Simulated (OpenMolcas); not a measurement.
# V²⁺ among point charges: CASSCF levels and susceptibility

Aim: the splitting of the states of V²⁺ in the field of 6 point charges, its lowest levels with spin-orbit coupling and its magnetic susceptibility.

The numbers are computed with OpenMolcas 26.06 (state-averaged CASSCF, spin-orbit coupling by RASSI with atomic mean-field integrals), except any that are marked as measured or tabulated.

1 further run of the same task is left out (it didn't finish).

**1. The system**

| Quantity | Value |
| --- | --- |
| Species | V²⁺ (vanadium, Z = 23, 21 electrons) |
| Basis | ANO-RCC-VDZP [5s4p2d1f], 34 functions |
| Scalar Hamiltonian | DKH2, point nucleus |
| Inactive shells | 1s 2s 2p 3s 3p |
| Active space | 3 electrons in 5 orbitals (3d) |
| Some configurations of this space | 3d³ |
| Orbitals | optimised for each spin and parity, averaged over all roots |

The outer shells:

3d3
```
3d [↑ ][↑ ][↑ ][  ][  ]
```

The ion sits among 6 point charges of -2.2 e arranged as a trigonal antiprism (D3d), 1.67 Å from the ion, with a polar angle of 59.7° against the regular 54.74°. The active orbitals were held to one l.

Each step is its own input file, run in one work folder so that later steps find the files of earlier ones. Labels, J, g values, rates, χT and fits are worked out afterwards by a script from the matrices that RASSI stores. The input lists half of the charges; inversion (Group=XYZ) makes the rest.

**2. One- and two-electron integrals**

Input file a.inp:

```
&GATEWAY
Coord
1

V 0.0 0.0 0.0
Basis=ANO-RCC-VDZP
Group=XYZ
NoMove
AngMom=0.0 0.0 0.0
AMFI
XField
3 Angstrom 0
0.000000 1.441309 0.843522 -2.200000
1.248210 -0.720654 0.843522 -2.200000
1.248210 0.720654 -0.843522 -2.200000
&SEWARD
```

Started as:

```sh
$ OMP_NUM_THREADS=1 MOLCAS_MEM=1689 MOLCAS_PROJECT=a pymolcas a.inp > a.log
```

The log of the run:

```text
Basis set label: V.ANO-RCC...5S4P2D1F.

      Electronic valence basis set:
      ------------------
      Associated Effective Charge  23.000000 au
      Associated Actual Charge     23.000000 au
      Nuclear Model: Point charge

      Shell  nPrim  nBasis  Cartesian Spherical Contaminant
         s      21       5        X
         p      15       4        X
         d      10       2                 X
         f       6       1                 X
                  Relativistic Douglas-Kroll-Hess integrals:
                    - DKH order of Hamiltonian: 2
                    - DKH order of Properties : 0
                  Atomic mean-field integrals
```

**3. Reference wave functions, quartets of even parity, 10 roots**

Input file a.inp:

```
&RASSCF
FileOrb=start.orb
Symmetry=1
Spin=4
nActEl=3 0 0
Inactive=3 6
Ras2=5 0
CIRoot=10 10 1
SDav=10
CIMx=300
Iter=120 100
PrWF=0.3
OrbListing=Nothing
MaxOrb=0
SupSym
1
10 4 5 6 7 8 11 12 13 14 15
0
>>> COPY $Project.JobIph JOB001
```

Started as:

```sh
$ OMP_NUM_THREADS=1 MOLCAS_MEM=1689 MOLCAS_PROJECT=a pymolcas a.inp > a.log
```

start.orb holds the contracted functions of the basis, ordered by shell, or the orbitals of the step before.

The log of the run:

```text
Wave function specifications:
      -----------------------------

      Number of closed shell electrons          18
      Number of electrons in active shells       3
      Max number of holes in RAS1 space          0
      Max nr of electrons in RAS3 space          0
      Number of inactive orbitals                9
      Number of active orbitals                  5
      Number of secondary orbitals              20
      Spin quantum number                      1.5
      State symmetry                             1
Orbital specifications:
      -----------------------

      Symmetry species                           1   2
                                                ag  au
      Frozen orbitals                            0   0
      Inactive orbitals                          3   6
      Active orbitals                            5   0
      RAS1 orbitals                              0   0
      RAS2 orbitals                              5   0
      RAS3 orbitals                              0   0
      Secondary orbitals                         7  13
      Deleted orbitals                           0   0
      Number of basis functions                 15  19
      Number of CSFs                            10
      Number of root(s) required                10
      Iter CI   SX   CI       RASSCF       Energy    max ROT     max BLB   max BLB  Level Ln srch  Step   QN
          iter iter root      energy       change     param      element    value   shift minimum  type update
 Nr of preliminary CI iterations:   1
        1   1    8    0  -955.81919423    0.00E+00   1.10E-01*   4  10 2 -1.44E-01*  0.30   0.00    SX    NO
        2   1    8    0  -955.87398662   -5.48E-02* -9.63E-02    6  13 1 -3.31E-02*  0.24   0.00    SX    NO
        3   1    8    0  -955.88775413   -1.38E-02* -2.91E-02    4  10 2 -3.10E-02*  0.18   0.00    SX    NO
        4   1    7    0  -955.89030095   -2.55E-03* -1.99E-02    6  13 1 -6.81E-03*  0.17   0.00    SX    NO
        5   1    7    0  -955.89071361   -4.13E-04* -7.65E-03    4  10 2 -8.21E-03*  0.16   1.16    QN   YES
        6   1    5    0  -955.89080059   -8.70E-05*  9.43E-04    8  15 1 -3.81E-04*  0.16   0.95    QN   YES
        7   1    5    0  -955.89080239   -1.80E-06*  5.56E-04    6  16 2  1.30E-04*  0.16   1.39    QN   YES
        8   1    5    0  -955.89080272   -3.27E-07*  1.85E-04    7  14 1  4.97E-05   0.16   1.19    QN   YES
        9   1    5    0  -955.89080275   -2.96E-08*  5.97E-05    6   9 2 -2.28E-05   0.16   1.28    QN   YES
       10   1    4    0  -955.89080275   -2.87E-09   5.82E-06    6   9 2 -5.51E-06   0.16   1.09    QN   YES
      Convergence after 10 iterations
       11   1    4    0  -955.89080275   -5.99E-11   5.82E-06    6  13 1 -7.81E-07   0.16   1.09    QN   YES
      Natural orbitals and occupation numbers for root  1
      sym 1:   0.000196   0.000196   1.000000   0.999804   0.999804
      Natural orbitals and occupation numbers for root  2
      sym 1:   0.499997   0.500003   1.000000   0.499997   0.500003
      Natural orbitals and occupation numbers for root  3
      sym 1:   0.578247   0.421753   1.000000   0.578247   0.421753
::    RASSCF root number  1 Total energy:   -956.00633863
::    RASSCF root number  2 Total energy:   -955.95069450
::    RASSCF root number  3 Total energy:   -955.93780359
::    RASSCF root number  4 Total energy:   -955.93780354
::    RASSCF root number  5 Total energy:   -955.90382300
::    RASSCF root number  6 Total energy:   -955.89673457
::    RASSCF root number  7 Total energy:   -955.89673450
::    RASSCF root number  8 Total energy:   -955.83394870
::    RASSCF root number  9 Total energy:   -955.77207329
::    RASSCF root number 10 Total energy:   -955.77207316
```

**4. Reference wave functions, doublets of even parity, 40 roots**

Input file a.inp:

```
&RASSCF
FileOrb=start.orb
Symmetry=1
Spin=2
nActEl=3 0 0
Inactive=3 6
Ras2=5 0
CIRoot=40 40 1
SDav=40
CIMx=300
Iter=120 100
PrWF=0.3
OrbListing=Nothing
MaxOrb=0
SupSym
1
10 4 5 6 7 8 11 12 13 14 15
0
>>> COPY $Project.JobIph JOB002
```

Started as:

```sh
$ OMP_NUM_THREADS=1 MOLCAS_MEM=1689 MOLCAS_PROJECT=a pymolcas a.inp > a.log
```

The log of the run:

```text
Wave function specifications:
      -----------------------------

      Number of closed shell electrons          18
      Number of electrons in active shells       3
      Max number of holes in RAS1 space          0
      Max nr of electrons in RAS3 space          0
      Number of inactive orbitals                9
      Number of active orbitals                  5
      Number of secondary orbitals              20
      Spin quantum number                      0.5
      State symmetry                             1
Orbital specifications:
      -----------------------

      Symmetry species                           1   2
                                                ag  au
      Frozen orbitals                            0   0
      Inactive orbitals                          3   6
      Active orbitals                            5   0
      RAS1 orbitals                              0   0
      RAS2 orbitals                              5   0
      RAS3 orbitals                              0   0
      Secondary orbitals                         7  13
      Deleted orbitals                           0   0
      Number of basis functions                 15  19
      Number of CSFs                            40
      Number of root(s) required                40
      Iter CI   SX   CI       RASSCF       Energy    max ROT     max BLB   max BLB  Level Ln srch  Step   QN
          iter iter root      energy       change     param      element    value   shift minimum  type update
 Nr of preliminary CI iterations:   1
        1   1    6    0  -955.80441711    0.00E+00  -2.51E-02    7  14 1 -9.89E-03*  0.14   0.00    SX    NO
        2   1    7    0  -955.80551276   -1.10E-03*  8.55E-03    4  12 2 -1.38E-02*  0.14   0.00    SX    NO
        3   1    7    0  -955.80562884   -1.16E-04*  5.69E-03    4  12 2  5.45E-03*  0.15   0.00    SX    NO
        4   1    7    0  -955.80565537   -2.65E-05* -2.96E-03    4  12 2 -4.41E-03*  0.14   0.00    SX    NO
        5   1    7    0  -955.80566496   -9.60E-06* -1.26E-03    4  12 2  2.64E-03*  0.14   0.61    QN   YES
        6   1    5    0  -955.80567168   -6.71E-06* -1.25E-04    7  14 1 -4.47E-05   0.14   1.01    QN   YES
        7   1    4    0  -955.80567171   -3.19E-08*  1.09E-04    4  16 2 -1.92E-05   0.14   1.84    QN   YES
        8   1    4    0  -955.80567172   -1.09E-08*  1.50E-05    4  11 1  4.81E-06   0.14   1.06    QN   YES
        9   1    3    0  -955.80567172   -3.14E-10   5.71E-06    6  10 2  1.55E-06   0.14   1.42    QN   YES
      Convergence after  9 iterations
       10   1    3    0  -955.80567172   -3.72E-11   5.71E-06    6  10 2  1.15E-07   0.14   1.42    QN   YES
      Natural orbitals and occupation numbers for root  1
      sym 1:   0.176571   1.819091   0.984275   0.011908   0.008155
      Natural orbitals and occupation numbers for root  2
      sym 1:   0.986584   1.817999   0.174660   0.016806   0.003950
      Natural orbitals and occupation numbers for root  3
      sym 1:   0.998534   0.992758   0.998534   0.005086   0.005086
::    RASSCF root number  1 Total energy:   -955.96588798
::    RASSCF root number  2 Total energy:   -955.96588798
::    RASSCF root number  3 Total energy:   -955.95723228
::    RASSCF root number  4 Total energy:   -955.94909750
::    RASSCF root number  5 Total energy:   -955.94909749
::    RASSCF root number  6 Total energy:   -955.92154318
::    RASSCF root number  7 Total energy:   -955.92154312
::    RASSCF root number  8 Total energy:   -955.91650057
::    RASSCF root number  9 Total energy:   -955.91097413
::    RASSCF root number 10 Total energy:   -955.91097413
::    RASSCF root number 11 Total energy:   -955.89800575
::    RASSCF root number 12 Total energy:   -955.88395031
::    RASSCF root number 13 Total energy:   -955.87466947
::    RASSCF root number 14 Total energy:   -955.87466944
::    RASSCF root number 15 Total energy:   -955.87321724
::    RASSCF root number 16 Total energy:   -955.86286413
::    RASSCF root number 17 Total energy:   -955.86286407
::    RASSCF root number 18 Total energy:   -955.85152065
::    RASSCF root number 19 Total energy:   -955.84839698
::    RASSCF root number 20 Total energy:   -955.84839698
::    RASSCF root number 21 Total energy:   -955.83026505
::    RASSCF root number 22 Total energy:   -955.83026502
::    RASSCF root number 23 Total energy:   -955.82587185
::    RASSCF root number 24 Total energy:   -955.82127721
::    RASSCF root number 25 Total energy:   -955.77508413
::    RASSCF root number 26 Total energy:   -955.77508411
::    RASSCF root number 27 Total energy:   -955.77150468
::    RASSCF root number 28 Total energy:   -955.74692027
::    RASSCF root number 29 Total energy:   -955.74692026
::    RASSCF root number 30 Total energy:   -955.71809132
```

(Continued in part 2 of 2.)

Timing: the OpenMolcas run behind this took 13 s on one thread (processor not recorded).
